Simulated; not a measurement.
# CO on a TiAl₃(110) slab cut from the I4/mmm phase: a line through a two-coordinate scan, part 2 of 2

How does the energy of CO on a TiAl₃(110) slab cut from the I4/mmm phase (8 atoms of substrate and one adsorbate in a 1 × 1 cell) vary with tilt of the C9-O10 axis from the surface normal, at height of C9 above the plane of Al8 = 2.70 Å?

DFT PBE, scalar-relativistic, plane waves, PAW. Earlier steps stand in the parts before.

## (8) Changed: symmetry.detect false, ecutwfc left out

input.yaml reads:

```yaml
crystal:
  lattice:
    - [5.0969736982, 0.0, 0.0]
    - [2.1961599276, 4.5995676375, 0.0]
    - [0.0, 0.0, 22.1361793001]
  atoms:
    - { symbol: Al, position: [0.5, 0.0, 0.1806996567] }
    - { symbol: Al, position: [0.0, 0.5, 0.1806996567] }
    - { symbol: Ti, position: [0.5, 0.5, 0.2421138092] }
    - { symbol: Al, position: [0.0, 0.0, 0.2421138092] }
    - { symbol: Al, position: [0.0, 0.5, 0.3076271391] }
    - { symbol: Al, position: [0.5, 0.0, 0.3076271391] }
    - { symbol: Ti, position: [0.0, 0.0, 0.3646643612] }
    - { symbol: Al, position: [0.5, 0.5, 0.3675512016] }
    - { symbol: C, position: [0.0, 0.0, 0.4895234698] }
    - { symbol: O, position: [0.2198312224, 0.0, 0.5030863385] }
  symmetry: { detect: false }
kpoints:
  mp_grid: { grid: [6, 6, 1] }
hamiltonian:
  xc: pbe
  pseudopotentials: { kind: paw, paw: { folder: soft_1 } }
scf:
  occupations: { method: gaussian, width: 0.1 }
output:
  forces: true
  eigenvalues: true
efield:
  axis: 3
  dipole_correction: true
  ramp_width: 0.04
```

Launch:

```
dft run input.yaml --threads 1 --pin off --max-ram 3072MiB --backend cpu --events-out ev --progress --plain --runs-dir out
```

Output:

```text
Warning: RAYON_NUM_THREADS=1 ignored (pool sized by the plan → 1); use --threads N
Engine: dft, aarch64-unknown-linux-gnu
Pseudopotentials: kind: paw
Pseudopotential: Al, paw, valence charge 3, recommended cutoff 420 eV (normal), <dir>
Pseudopotential: Ti, paw, valence charge 12, recommended cutoff 420 eV (normal), <dir>
Pseudopotential: C, paw, valence charge 4, recommended cutoff 420 eV (normal), <dir>
Pseudopotential: O, paw, valence charge 6, recommended cutoff 420 eV (normal), <dir>
Functional definition: PBE
  parameter kappa = 0.804
  parameter beta = 0.06672455060314922
  exchange = pbe_x(kappa = kappa, mu = beta*pi^2/3)
  correlation = pbe_c(beta = beta)
Crystal: 10 atoms, lattice volume = 518.958 Å³
Basis set: ecut = 420 eV, 10183 PW (Γ), exchange–correlation on 72×72×300 points (8 copies of the dense FFT grid, shifted against one another)
Bands: 36, of which v1, the nominal top of the filled ones, is band 26 counted from 1 (25 counted from 0)
Symmetry: 1 space group operations
k-points: 20 of 36 (time reversal used)
Non-local potential: Al, projectors of the file, l = 0: 2, l = 1: 2, l = 2: 1
Non-local potential: Ti, projectors of the file, l = 0: 3, l = 1: 2, l = 2: 3, l = 3: 1
Non-local potential: C, projectors of the file, l = 0: 2, l = 1: 2, l = 2: 1
Non-local potential: O, projectors of the file, l = 0: 2, l = 1: 2, l = 2: 1
PAW form: soft (Blöchl's): semilocal exchange-correlation on the pseudo side does not see the compensation charge
PAW one-centre angular grid: Al, 110 points (default); XC on 64 Gauss nodes
PAW one-centre angular grid: Ti, 590 points (default); XC on 64 Gauss nodes
PAW one-centre angular grid: C, 110 points (default); XC on 64 Gauss nodes
PAW one-centre angular grid: O, 110 points (default); XC on 64 Gauss nodes
Initial density: superposition of atomic densities (neutral atoms: chi_scale 0, normalization atom)
Initial wavefunctions: pseudopotential atomic-orbital guess
Functional: x = pbe(κ = 0.804, μ = 0.2195149727645171), c = pbe(β = 0.06672455060314922)
SCF iter   1: F=—  HF=-9042.769433 eV  |F-HF|=—  |Δ(HF+E_count)|=         —  Δρ=3.50e-2  dr2=2.35e1  ethr=3.10e-3  p=0.000 e·Å  D=1.23e-7 V/Å  ΔV_dip=-0.00 eV  dr2_dipole=2.40e-1  V_vac-E_F(+/−)=7.18/7.18 eV  ⟨swp⟩=8.2  Hψ=3859  notcnv=0
efield: sawtooth ramp at fractional position 0.8219 (placed from the atoms, in the widest stretch of the axis that holds none; the zero of the levels goes with the place), width 0.0400; the density the first Hamiltonian is built on has a dipole p = 0.000 e·Å; the dipole correction subtracts the counter field D = 1.23e-7 V/Å, which shifts the + side's vacuum level by -0.00 eV against the − side's; the planar-averaged density in the ramp window peaks in size at 4.6e-7 e/Å³
preconditioner: auto → LDOS  [metal: Δε(μ)=0.016 eV  Ē_g=5.603 eV  σ=0.100 eV  W_gap=0.09  n_scr=66 (ndim 8)  ℏωp=9.5 eV  f_vac=0.536  D(μ)=8.58/eV (n_scr^D=54)  β→1.0]
SCF iter   2: F=—  HF=-9039.993979 eV  |F-HF|=—  |Δ(HF+E_count)|=    2.78e0  Δρ=3.30e-2  dr2=7.09e0  ethr=3.10e-3  p=-0.052 e·Å  D=-1.82e-2 V/Å  ΔV_dip=0.40 eV  dr2_dipole=8.88e-1  V_vac-E_F(+/−)=3.61/3.21 eV  ⟨swp⟩=3.9  Hψ=1977  notcnv=0  defer=87
SCF iter   3: F=—  HF=-9039.235912 eV  |F-HF|=—  |Δ(HF+E_count)|=   7.58e-1  Δρ=1.49e-2  dr2=1.79e0  ethr=3.10e-3  p=0.003 e·Å  D=1.06e-3 V/Å  ΔV_dip=-0.02 eV  dr2_dipole=1.17e-1  V_vac-E_F(+/−)=4.48/4.50 eV  ⟨swp⟩=3.4  Hψ=1838  notcnv=0  defer=63
SCF iter   4: F=—  HF=-9038.981137 eV  |F-HF|=—  |Δ(HF+E_count)|=   2.55e-1  Δρ=2.90e-3  dr2=1.79e-1  ethr=3.10e-3  p=0.032 e·Å  D=1.12e-2 V/Å  ΔV_dip=-0.25 eV  dr2_dipole=9.76e-3  V_vac-E_F(+/−)=4.10/4.35 eV  ⟨swp⟩=2.5  Hψ=1388  notcnv=0  defer=60
SCF iter   5: F=—  HF=-9038.968728 eV  |F-HF|=—  |Δ(HF+E_count)|=   1.24e-2  Δρ=9.06e-4  dr2=5.60e-3  ethr=3.44e-4  p=0.038 e·Å  D=1.33e-2 V/Å  ΔV_dip=-0.29 eV  dr2_dipole=8.86e-5  V_vac-E_F(+/−)=3.87/4.17 eV  ⟨swp⟩=2.5  Hψ=1012  notcnv=0  defer=56
SCF iter   6: F=—  HF=-9038.970179 eV  |F-HF|=—  |Δ(HF+E_count)|=   1.45e-3  Δρ=3.58e-4  dr2=1.16e-3  ethr=1.08e-5  p=0.039 e·Å  D=1.34e-2 V/Å  ΔV_dip=-0.30 eV  dr2_dipole=1.26e-8  V_vac-E_F(+/−)=3.87/4.16 eV  ⟨swp⟩=2.3  Hψ=1095  notcnv=0  defer=47
SCF iter   7: F=—  HF=-9038.970709 eV  |F-HF|=—  |Δ(HF+E_count)|=   5.31e-4  Δρ=1.65e-4  dr2=2.55e-4  ethr=2.22e-6  p=0.040 e·Å  D=1.41e-2 V/Å  ΔV_dip=-0.31 eV  dr2_dipole=2.06e-6  V_vac-E_F(+/−)=3.87/4.18 eV  ⟨swp⟩=2.0  Hψ=994  notcnv=0  defer=47
SCF iter   8: F=—  HF=-9038.970753 eV  |F-HF|=—  |Δ(HF+E_count)|=   4.33e-5  Δρ=3.74e-5  dr2=1.77e-5  ethr=4.91e-7  p=0.040 e·Å  D=1.40e-2 V/Å  ΔV_dip=-0.31 eV  dr2_dipole=2.93e-7  V_vac-E_F(+/−)=3.87/4.18 eV  ⟨swp⟩=2.0  Hψ=1013  notcnv=0  defer=47
SCF iter   9: F=—  HF=-9038.970863 eV  |F-HF|=—  |Δ(HF+E_count)|=   1.11e-4  Δρ=1.42e-5  dr2=2.23e-6  ethr=3.41e-8  p=0.040 e·Å  D=1.39e-2 V/Å  ΔV_dip=-0.31 eV  dr2_dipole=4.51e-8  V_vac-E_F(+/−)=3.86/4.17 eV  ⟨swp⟩=2.0  Hψ=1048  notcnv=0  defer=47
SCF iter  10: F=—  HF=-9038.970864 eV  |F-HF|=—  |Δ(HF+E_count)|=   5.08e-7  Δρ=5.09e-6  dr2=2.27e-7  ethr=4.29e-9  p=0.040 e·Å  D=1.39e-2 V/Å  ΔV_dip=-0.31 eV  dr2_dipole=1.95e-8  V_vac-E_F(+/−)=3.87/4.17 eV  ⟨swp⟩=2.1  Hψ=1162  notcnv=0  defer=47
SCF iter  11: F=-9038.970864 eV  HF=-9038.970864 eV  |F-HF|=7.30e-8  |Δ(HF+E_count)|=   7.60e-8  Δρ=2.03e-6  dr2=4.15e-8  ethr=1.92e-10  p=0.040 e·Å  D=1.39e-2 V/Å  ΔV_dip=-0.31 eV  dr2_dipole=7.90e-9  V_vac-E_F(+/−)=3.87/4.17 eV  ⟨swp⟩=18.2  Hψ=3981  notcnv=0
SCF 1 converged in 11 iterations: F = -9038.970864 eV  dr2 = 4.15e-8
SCF converged after 11 iterations
Free energy (F): -9038.970864 eV
Harris-Foulkes:  -9038.970864 eV  (|F-HF|=7.30e-8)
Internal energy: -9038.928841 eV  (E = F + TS)
E sigma→0 (E₀):  -9038.949852 eV
Entropy (-TS):   -0.042023 eV (-4.202 meV/atom)
Fermi energy:    -0.250966 eV
Dipole field:    D = 0.013991 V/Å  (p = 0.040127 e·Å, saw-weighted, corrected)
Work function:   Φ+ = 3.8647 eV   Φ− = 4.1744 eV
Levels:          The Fermi level and band energies are counted from a zero that moves with the ramp; work functions are not
--- Per-component energies (eV) ---
  E_band       = -825.395707
  E_kinetic    = 928.892509
  E_local      = -19456.946083  (includes V_loc(G=0)·N_el)
  E_nonlocal   = 262.952603
  E_hartree    = 9228.122331
  E_xc         = -564.807855
  E_vxc        = -598.422060  (∫ρ·V_xc dr)
  E_paw        = -5162.972475  (= ΣΔE_a)
  E_vpaw       = -418.347790  (= ΣTr[D̂ρ^β])
  E_aug_tail   = 0.000601  (compensation charges beyond the density's cutoff)
  E_efield     = 0.000281  (sawtooth field / dipole correction)
  E_vefield    = 0.236419  (∫n·V_field dr)
  E_ewald      = 5725.829248
  E_smearing   = -0.042023  (= −TS)
  E_closure    = -0.000000  (closes the sum)
  Σ components = -9038.970864   (vs F -9038.970864, Δ=0.00e0)
--- Forces (eV/Å), atoms counted from 1 ---
  atom   1  Al     0.00078531     0.00117403     0.59840137
  atom   2  Al     0.00712064    -0.00013258     0.59635981
  atom   3  Ti    -0.00524196     0.00377094    -0.58546101
  atom   4  Al     0.00241657    -0.00542004    -0.62816986
  atom   5  Al     0.00675631    -0.00192600     0.00927546
  atom   6  Al    -0.00472085     0.00545761    -0.02605071
  atom   7  Ti    -0.15646698    -0.00031983     0.41543526
  atom   8  Al     0.02253064    -0.04898508    -0.05691654
  atom   9  C      1.89238817    -0.10368885    -0.25673225
  atom  10  O     -1.76555567     0.15006551    -0.06619180
  max |Σ_I F_I| component: 5.03e-5 eV/Å
--- Band table (eV; the first three rows and the last of 20) ---
  k-point 0: bands = ["-57.2008", "-56.9096", "-33.5992", "-33.5105", "-33.3442", "-33.2799", "-33.1747", "-33.1137", "-25.2685", "-10.4967", "-9.1575", "-8.1378", "-7.9210", "-6.9037", "-5.9297", "-4.1126", "-3.5474", "-3.1982", "-2.3675", "-2.2824", "-2.1990", "-1.3950", "-1.3529", "-1.3240", "-0.9572", "-0.6860", "-0.4189", "-0.1276", "0.2583", "0.9484", "1.3282", "1.4088", "1.6882", "1.7475", "1.8645", "2.0390"]
  k-point 1: bands = ["-57.2008", "-56.9096", "-33.5992", "-33.5106", "-33.3445", "-33.2797", "-33.1748", "-33.1140", "-25.2683", "-10.4980", "-8.9641", "-8.1311", "-7.9357", "-6.7359", "-5.9098", "-4.8236", "-4.0177", "-3.1315", "-2.7050", "-2.4868", "-1.8652", "-1.5279", "-1.1069", "-0.9909", "-0.7242", "-0.6785", "-0.4838", "-0.0504", "0.1611", "1.0299", "1.1184", "1.4155", "1.5211", "1.6783", "1.8844", "2.0050"]
  k-point 2: bands = ["-57.2008", "-56.9095", "-33.5991", "-33.5108", "-33.3453", "-33.2794", "-33.1751", "-33.1145", "-25.2680", "-10.5006", "-8.4051", "-8.1095", "-7.9635", "-6.4139", "-6.0752", "-5.8060", "-4.3532", "-3.6577", "-3.1564", "-2.8048", "-1.8065", "-1.3524", "-0.9601", "-0.8194", "-0.7564", "-0.4453", "-0.1840", "0.2164", "0.2472", "0.9177", "1.1106", "1.2659", "1.4986", "1.6225", "1.9115", "2.1551"]
  k-point 19: bands = ["-57.2008", "-56.9095", "-33.5990", "-33.5114", "-33.3445", "-33.2797", "-33.1759", "-33.1141", "-25.2674", "-10.5491", "-8.1294", "-7.9465", "-7.6348", "-6.7561", "-5.8049", "-5.5721", "-5.3382", "-4.2707", "-3.1617", "-2.3313", "-2.2966", "-2.0540", "-1.0107", "-0.6169", "-0.2508", "-0.1572", "0.0207", "0.2294", "0.2777", "0.5346", "0.5858", "1.0190", "1.3540", "1.4609", "1.9831", "2.1168"]
```

Run time: 33 s. Hardware: 1 thread of Arm Neoverse V2, shared host; peak memory 0.69 GiB.

```
    run     ending  energy change  gap (eV)  force (eV/Å)  cycles  time
 step 7  converged              0      0.00          1.91      11  33 s
variant  converged   0.0 meV/atom      0.00          1.91      11  33 s
```

Energy and cycle count are those of the reference, so the change (use of symmetry) left the result and the number of cycles as they were.

## (9) The run at (90°, 2.70 Å)

input.yaml reads:

```yaml
crystal:
  lattice:
    - [5.0969736982, 0.0, 0.0]
    - [2.1961599276, 4.5995676375, 0.0]
    - [0.0, 0.0, 22.1361793001]
  atoms:
    - { symbol: Al, position: [0.5, 0.0, 0.1806996567] }
    - { symbol: Al, position: [0.0, 0.5, 0.1806996567] }
    - { symbol: Ti, position: [0.5, 0.5, 0.2421138092] }
    - { symbol: Al, position: [0.0, 0.0, 0.2421138092] }
    - { symbol: Al, position: [0.0, 0.5, 0.3076271391] }
    - { symbol: Al, position: [0.5, 0.0, 0.3076271391] }
    - { symbol: Ti, position: [0.0, 0.0, 0.3646643612] }
    - { symbol: Al, position: [0.5, 0.5, 0.3675512016] }
    - { symbol: C, position: [0.0, 0.0, 0.4895234698] }
    - { symbol: O, position: [0.2275860282, 0.0, 0.4895234698] }
basis:
  ecutwfc: 420
kpoints:
  mp_grid: { grid: [6, 6, 1] }
hamiltonian:
  xc: pbe
  pseudopotentials: { kind: paw, paw: { folder: soft_1 } }
scf:
  occupations: { method: gaussian, width: 0.1 }
output:
  forces: true
  eigenvalues: true
efield:
  axis: 3
  dipole_correction: true
  ramp_width: 0.04
```

Launch:

```
dft run input.yaml --threads 1 --pin off --max-ram 3072MiB --backend cpu --events-out ev --progress --plain --runs-dir out
```

Output, cut to the lines that bear on the results:

```text
Warning: RAYON_NUM_THREADS=1 ignored (pool sized by the plan → 1); use --threads N
[...]
[... 6 set-up lines as earlier in the session ...]
[...]
Crystal: 10 atoms, lattice volume = 518.958 Å³
Basis set: ecut = 420 eV, 10183 PW (Γ), exchange–correlation on 72×72×300 points (8 copies of the dense FFT grid, shifted against one another)
Bands: 36, of which v1, the nominal top of the filled ones, is band 26 counted from 1 (25 counted from 0)
[... 2 set-up lines as earlier in the session ...]
[...]
SCF converged after 11 iterations
Free energy (F): -9038.876849 eV
[...]
E sigma→0 (E₀):  -9038.857053 eV
Entropy (-TS):   -0.039592 eV (-3.959 meV/atom)
Fermi energy:    -0.283754 eV
Dipole field:    D = 0.011278 V/Å  (p = 0.032346 e·Å, saw-weighted, corrected)
Work function:   Φ+ = 3.9342 eV   Φ− = 4.1838 eV
Levels:          The Fermi level and band energies are counted from a zero that moves with the ramp; work functions are not
[...]
--- Forces (eV/Å), atoms counted from 1 ---
  atom   1  Al     0.00000012     0.00034144     0.59343166
  atom   2  Al     0.01683338    -0.00243222     0.59154086
  atom   3  Ti    -0.03464960     0.00268694    -0.58917867
  atom   4  Al     0.01295008    -0.00466462    -0.63702480
  atom   5  Al     0.02407800    -0.01186040     0.00451151
  atom   6  Al    -0.00348761     0.02535772    -0.02115018
  atom   7  Ti    -0.08733086     0.03974511     0.35902800
  atom   8  Al     0.06751940    -0.16781565    -0.08836924
[...]
--- Band table (eV; the first three rows and the last of 20) ---
[...]
```

Run time: 32 s. Hardware: 1 thread of Arm Neoverse V2, shared host; peak memory 0.69 GiB.

Read from this run: work function 3.93 eV (top face), 4.18 eV (bottom face); dipole along +c 0.032 e·Å per cell.

## (10) The line in numbers

This closing draws on all 2 parts.

```
tilt of the C9-O10 axis from the surface normal (°)  step  energy (eV)  slope (eV per °)  work function of the top face (eV)  dipole moment (e·Å)
                                                  0     3         0.00             0.000                                4.25               −0.004
                                                 15     4        0.023             0.003                                4.22               −0.002
                                                 30     5         0.09             0.006                                4.15                0.006
                                                 45     6         0.20             0.008                                4.05                0.019
                                                 60     –         0.33             0.009                                3.93                0.033
                                                 75     7         0.47             0.008                                3.86                0.040
                                                 90     9         0.56             0.004                                3.93                0.032
```

Energies count from the lowest point of the line. Rows without a step come from runs not printed here or follow by symmetry. Slopes come from the forces (and the stress, where the cell changes), not from differences of energies.

```
                                                                      run       outcome
step 8, run with symmetry.detect false, ecutwfc left out (against step 7)  0.0 meV/atom
```

What this shows: The highest point computed, at 90°, lies 0.56 eV above the lowest. This is one cut through a surface in two coordinates; the map's lowest point lies off it. Spin polarisation is off in the runs that give these values; a magnetic solution could lie lower.
